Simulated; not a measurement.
# GeF+ (singlet): one geometry, many settings at distance Ge1–F2 = 1.881 Å

What do other methods and options give for GeF+ (singlet) at this geometry, and how long do they take?

Program: an electronic-structure code, Gaussian basis. Level of theory: the settings change from run to run. These are calculated values, not measurements.

41 further runs of the same task are left out: 18 for a known fault of the program, 20 that didn't finish, 3 set aside as unsound or not needed.

## (1) The system

The geometry derives from a PBE0/def2-TZVP stationary point (not a proven minimum). One bond is set to the value named and the two fragments are kept rigid. No spin-orbit coupling is included. The filled d shell of Ge may be among the frozen orbitals whatever the setting's name suggests; the logs give the count.

2 atoms, charge 1, spin multiplicity 1.

Atoms are counted from 1 here; the program's logs count them from 0.

Bond lengths: Ge1–F2 1.881 Å.

Geometry (Å):

```xyz
2

Ge    0.0000    0.0000    0.0000
F     0.0000    0.0000    1.8810
```

## (2) CASCI(8,6)/def2-SVP

Contents of in.yaml:

```yaml
crystal:
  periodic: [false, false, false]
  atoms:
    - {symbol: Ge, position_ang: [0.000000, 0.000000, 0.000000]}
    - {symbol: F, position_ang: [0.000000, 0.000000, 1.881000]}
basis:
  gaussian: {orbitals: def2-SVP}
total_charge: 1
hamiltonian: {pseudopotentials: {relativity: scalar}}
correlation: {active_space: {window: {electrons: 8, orbitals: 6}, fixed_orbitals: true}}
```

On the command line:

```console
$ dft run in.yaml --threads 1 --pin off --events-out ev --progress --plain --max-ram 2393MiB
```

Output:

```text
Functional definition: HF
  name "HF"
  cite "Fock, Z. Phys. 61, 126 (1930) doi:10.1007/BF01340294"
  parent pbe
  exchange = exact_x
  correlation = 0
441 factors; integrals over basis functions are off by at most 7.5e-4 eV
mean field evaluation 1: about -59621.0200 eV, gradient 7.2e1 eV
mean field evaluation 2: about -59621.0560 eV, gradient 7.1e1 eV
mean field evaluation 4: about -59630.6201 eV, gradient 6.7e0 eV
mean field evaluation 8: about -59630.8137 eV, gradient 9.0e-1 eV
mean field evaluation 16: about -59630.8197 eV, gradient 8.9e-6 eV
mean field -59630.81971168 eV, -2191.3922051829 hartree, gradient 8.9e-6 eV, S^2 0.000000; 0 other end points of the search recorded, 0 dependent functions left out
reference -59630.81971168 eV, -2191.3922051829 hartree; 20, 20 occupied and 26, 26 virtual orbitals, 441 factors
state -59631.32219946 eV, -2191.4106712683 hartree
Total energy: -59631.32219946 eV, -2191.4106712683 hartree
Relativity: scalar
```

It took 0.39 s on 1 thread of Intel Xeon Platinum 8259CL at 2.50GHz, shared host.

From the report: 57 determinants; active occupations 2.00, 2.00, 2.00, 1.95, 0.03, 0.03.

## (3) CCSD on UHF/cc-pVDZ

Contents of in.yaml:

```yaml
crystal:
  periodic: [false, false, false]
  atoms:
    - {symbol: Ge, position_ang: [0.000000, 0.000000, 0.000000]}
    - {symbol: F, position_ang: [0.000000, 0.000000, 1.881000]}
basis:
  gaussian: {orbitals: cc-pVDZ}
total_charge: 1
magnetization: {spin_polarized: true, initial_magnetization: 0}
correlation: {method: ccsd, electrons: outside_noble_gas, diis_vectors: 4}
```

Same command.

Output:

```text
Functional definition: HF
  name "HF"
  cite "Fock, Z. Phys. 61, 126 (1930) doi:10.1007/BF01340294"
  parent pbe
  exchange = exact_x
  correlation = 0
458 factors; integrals over basis functions are off by at most 8.9e-4 eV
mean field evaluation 1: about -59161.1866 eV, gradient 5.1e1 eV
mean field evaluation 2: about -59161.1883 eV, gradient 5.1e1 eV
mean field evaluation 4: about -59170.8577 eV, gradient 4.6e0 eV
mean field evaluation 8: about -59171.0320 eV, gradient 1.3e-1 eV
mean field evaluation 16: about -59171.0079 eV, gradient 1.0e0 eV
mean field evaluation 32: about -59167.0810 eV, gradient 3.2e-1 eV
mean field evaluation 64: about -59168.9030 eV, gradient 2.9e0 eV
mean field evaluation 96: about -59164.5095 eV, gradient 3.9e-4 eV
mean field evaluation 128: about -59162.3170 eV, gradient 1.2e1 eV
mean field evaluation 160: about -59160.6768 eV, gradient 6.6e0 eV
mean field -59171.03232396 eV, -2174.4953303395 hartree, gradient 4.7e-7 eV, S^2 0.000000; 0 other end points of the search recorded, 0 dependent functions left out
15 core orbitals not correlated: weight in the atoms' cores, before any rotation towards them, 0.993 or more for the frozen orbitals, at most 0.006 for the correlated occupied ones
reference -59171.03232396 eV, -2174.4953303395 hartree; 5, 5 occupied and 21, 21 virtual orbitals, 458 factors
second order -6.90010627 eV of doubles, -0.00000000 eV of singles
cycle   1  -6.74866596 eV  change    1.5e-1 eV  update   1.3e-1
cycle   2  -7.04569402 eV  change   -3.0e-1 eV  update   5.8e-2
cycle   3  -7.16312760 eV  change   -1.2e-1 eV  update   3.2e-2
cycle   4  -7.16422772 eV  change   -1.1e-3 eV  update   9.6e-3
cycle   5  -7.15759966 eV  change    6.6e-3 eV  update   4.7e-3
cycle   6  -7.15902126 eV  change   -1.4e-3 eV  update   1.8e-3
cycle   7  -7.15837066 eV  change    6.5e-4 eV  update   5.6e-4
cycle   8  -7.15862455 eV  change   -2.5e-4 eV  update   2.1e-4
cycle   9  -7.15873380 eV  change   -1.1e-4 eV  update   7.7e-5
cycle  10  -7.15883066 eV  change   -9.7e-5 eV  update   3.2e-5
cycle  11  -7.15883941 eV  change   -8.8e-6 eV  update   1.3e-5
cycle  12  -7.15884899 eV  change   -9.6e-6 eV  update   3.7e-6
Total energy: -59178.19117295 eV, -2174.7584131873 hartree
```

It took 2 s on 1 thread of Intel Xeon Platinum 8259CL at 2.50GHz, shared host.

From the report: ⟨S²⟩ of the determinant 0.000 (pure singlet: 0.00); correlation -7.1588 eV; T1 0.032; largest double amplitude 0.07.

## (4) MP2 on RHF/def2-mTZVP

Contents of in.yaml:

```yaml
crystal:
  periodic: [false, false, false]
  atoms:
    - {symbol: Ge, position_ang: [0.000000, 0.000000, 0.000000]}
    - {symbol: F, position_ang: [0.000000, 0.000000, 1.881000]}
basis:
  gaussian: {orbitals: def2-mTZVP}
total_charge: 1
magnetization: {spin_polarized: false}
correlation: {method: mp2, electrons: outside_noble_gas}
accuracy: high
```

Launched as before.

Output:

```text
Functional definition: HF
  name "HF"
  cite "Fock, Z. Phys. 61, 126 (1930) doi:10.1007/BF01340294"
  parent pbe
  exchange = exact_x
  correlation = 0
856 factors; integrals over basis functions are off by at most 4.4e-9 eV
mean field evaluation 1: about -59162.5104 eV, gradient 7.9e1 eV
mean field evaluation 2: about -59162.5229 eV, gradient 7.9e1 eV
mean field evaluation 4: about -59172.6435 eV, gradient 8.6e0 eV
mean field evaluation 8: about -59172.8664 eV, gradient 1.1e0 eV
mean field evaluation 16: about -59172.8739 eV, gradient 1.0e-8 eV
mean field -59172.87385823 eV, -2174.5630054754 hartree, gradient 1.7e-8 eV, S^2 0.000000; 0 other end points of the search recorded, 0 dependent functions left out
15 core orbitals not correlated: weight in the atoms' cores, before any rotation towards them, 0.992 or more for the frozen orbitals, at most 0.008 for the correlated occupied ones
reference -59172.87385823 eV, -2174.5630054754 hartree; 5, 5 occupied and 35, 35 virtual orbitals, 856 factors
second order -7.22832831 eV of doubles, -0.00000000 eV of singles
Total energy: -59180.10218653 eV, -2174.8286416411 hartree
```

It took 1.1 s on 1 thread of Intel Xeon Platinum 8259CL at 2.50GHz, shared host.

## (5) CISD/STO-3G

Contents of in.yaml:

```yaml
crystal:
  periodic: [false, false, false]
  atoms:
    - {symbol: Ge, position_ang: [0.000000, 0.000000, 0.000000]}
    - {symbol: F, position_ang: [0.000000, 0.000000, 1.881000]}
basis:
  gaussian: {orbitals: STO-3G}
total_charge: 1
correlation: {active_space: {ras: {orbitals: [5, 0, 3], electrons: 10, max_holes: 2, max_particles: 2}, fixed_orbitals: true}}
output: {forces: true}
```

The command is unchanged.

Output:

```text
Functional definition: HF
  name "HF"
  cite "Fock, Z. Phys. 61, 126 (1930) doi:10.1007/BF01340294"
  parent pbe
  exchange = exact_x
  correlation = 0
243 factors; integrals over basis functions are off by at most 2.8e-5 eV
mean field evaluation 1: about -58484.8164 eV, gradient 2.9e1 eV
mean field evaluation 2: about -58484.8512 eV, gradient 2.9e1 eV
mean field evaluation 4: about -58491.5513 eV, gradient 6.7e0 eV
mean field evaluation 8: about -58491.9266 eV, gradient 5.7e-2 eV
mean field -58491.91927507 eV, -2149.5383861119 hartree, gradient 6.3e-7 eV, S^2 0.000000; 0 other end points of the search recorded, 0 dependent functions left out
reference -58491.91927507 eV, -2149.5383861119 hartree; 20, 20 occupied and 3, 3 virtual orbitals, 243 factors
state -58494.24744579 eV, -2149.6239448079 hartree
the calculation of the forces begins
mean field evaluation 16: about -58491.9193 eV, gradient 6.3e-7 eV
Total energy: -58494.24744579 eV, -2149.6239448079 hartree
Atom 0 at     0.000000     0.000000     0.000000 Å, force    -0.000000     0.000000     5.169256 eV/Å
Atom 1 at     0.000000     0.000000     1.881000 Å, force     0.000000    -0.000000    -5.169256 eV/Å
Dipole moment:     0.000000    -0.000000    -0.249015 e Å
```

Run time: 0.24 s. Hardware: 1 thread of Intel Xeon Platinum 8259CL at 2.50GHz, shared host.

From the report: 86 determinants.

## (6) CCSD/cc-pVDZ

Contents of in.yaml:

```yaml
crystal:
  periodic: [false, false, false]
  atoms:
    - {symbol: Ge, position_ang: [0.000000, 0.000000, 0.000000]}
    - {symbol: F, position_ang: [0.000000, 0.000000, 1.881000]}
basis:
  gaussian: {orbitals: cc-pVDZ, point_charges: [{charge: 0.50, position_ang: [3.392, -0.864, -0.217]}]}
total_charge: 1
magnetization: {spin_polarized: false}
hamiltonian: {xc: {name: B3LYP}, pseudopotentials: {relativity: scalar}}
correlation: {method: ccsd, electrons: outside_noble_gas}
```

Launched as before.

Output:

```text
Functional definition: B3LYP
  name "B3LYP"
  cite "Stephens, Devlin, Chabalowski & Frisch, J. Phys. Chem. 98, 11623 (1994) doi:10.1021/j100096a001"
  cite "Becke, Phys. Rev. A 38, 3098 (1988) doi:10.1103/PhysRevA.38.3098"
  cite "Lee, Yang & Parr, Phys. Rev. B 37, 785 (1988) doi:10.1103/PhysRevB.37.785"
  cite "Vosko, Wilk & Nusair, Can. J. Phys. 58, 1200 (1980) doi:10.1139/p80-159"
  parameter a0 = 0.2
  parameter ax = 0.72
  parameter ac = 0.81
  exchange = (1 - a0 - ax)*slater_x + ax*b88_x + a0*exact_x
  correlation = (1 - ac)*vwn_rpa_c + ac*lyp_c
458 factors; integrals over basis functions are off by at most 8.9e-4 eV
mean field evaluation 1: about -59675.3603 eV, gradient 9.8e1 eV
mean field evaluation 2: about -59675.3992 eV, gradient 9.7e1 eV
mean field evaluation 4: about -59687.2369 eV, gradient 4.6e1 eV
mean field evaluation 8: about -59693.1025 eV, gradient 6.9e-1 eV
mean field evaluation 16: about -59693.1205 eV, gradient 2.5e-4 eV
mean field evaluation 32: about -59567.9884 eV, gradient 7.7e1 eV
mean field -59693.12051321 eV, -2193.6817174101 hartree, gradient 7.6e-6 eV, S^2 0.000000; 0 other end points of the search recorded, 0 dependent functions left out
15 core orbitals not correlated: weight in the atoms' cores, before any rotation towards them, 0.991 or more for the frozen orbitals, at most 0.009 for the correlated occupied ones
reference -59636.12814675 eV, -2191.5872865736 hartree; 5, 5 occupied and 21, 21 virtual orbitals, 458 factors
second order -7.76062400 eV of doubles, -0.43816747 eV of singles
cycle   1  -6.86006783 eV  change     1.3e0 eV  update   2.1e-1
cycle   2  -7.52813583 eV  change   -6.7e-1 eV  update   1.6e-1
cycle   3  -7.62620153 eV  change   -9.8e-2 eV  update   1.6e-2
cycle   4  -7.63109472 eV  change   -4.9e-3 eV  update   5.1e-3
cycle   5  -7.62994661 eV  change    1.1e-3 eV  update   1.3e-3
cycle   6  -7.63077647 eV  change   -8.3e-4 eV  update   5.6e-4
cycle   7  -7.63085685 eV  change   -8.0e-5 eV  update   2.6e-4
cycle   8  -7.63101599 eV  change   -1.6e-4 eV  update   1.7e-4
cycle   9  -7.63118913 eV  change   -1.7e-4 eV  update   5.3e-5
cycle  10  -7.63119730 eV  change   -8.2e-6 eV  update   9.6e-6
Total energy: -59643.75934405 eV, -2191.8677279016 hartree
Relativity: scalar
```

Wall time 2 s (1 thread of Intel Xeon Platinum 8259CL at 2.50GHz, shared host).

From the report: correlation -7.6312 eV; T1 0.016; largest double amplitude 0.07. The orbitals are Kohn-Sham ones, so correlation energy and T1 don't compare with those on Hartree-Fock orbitals.

(Part 1 of 2 ends here.)
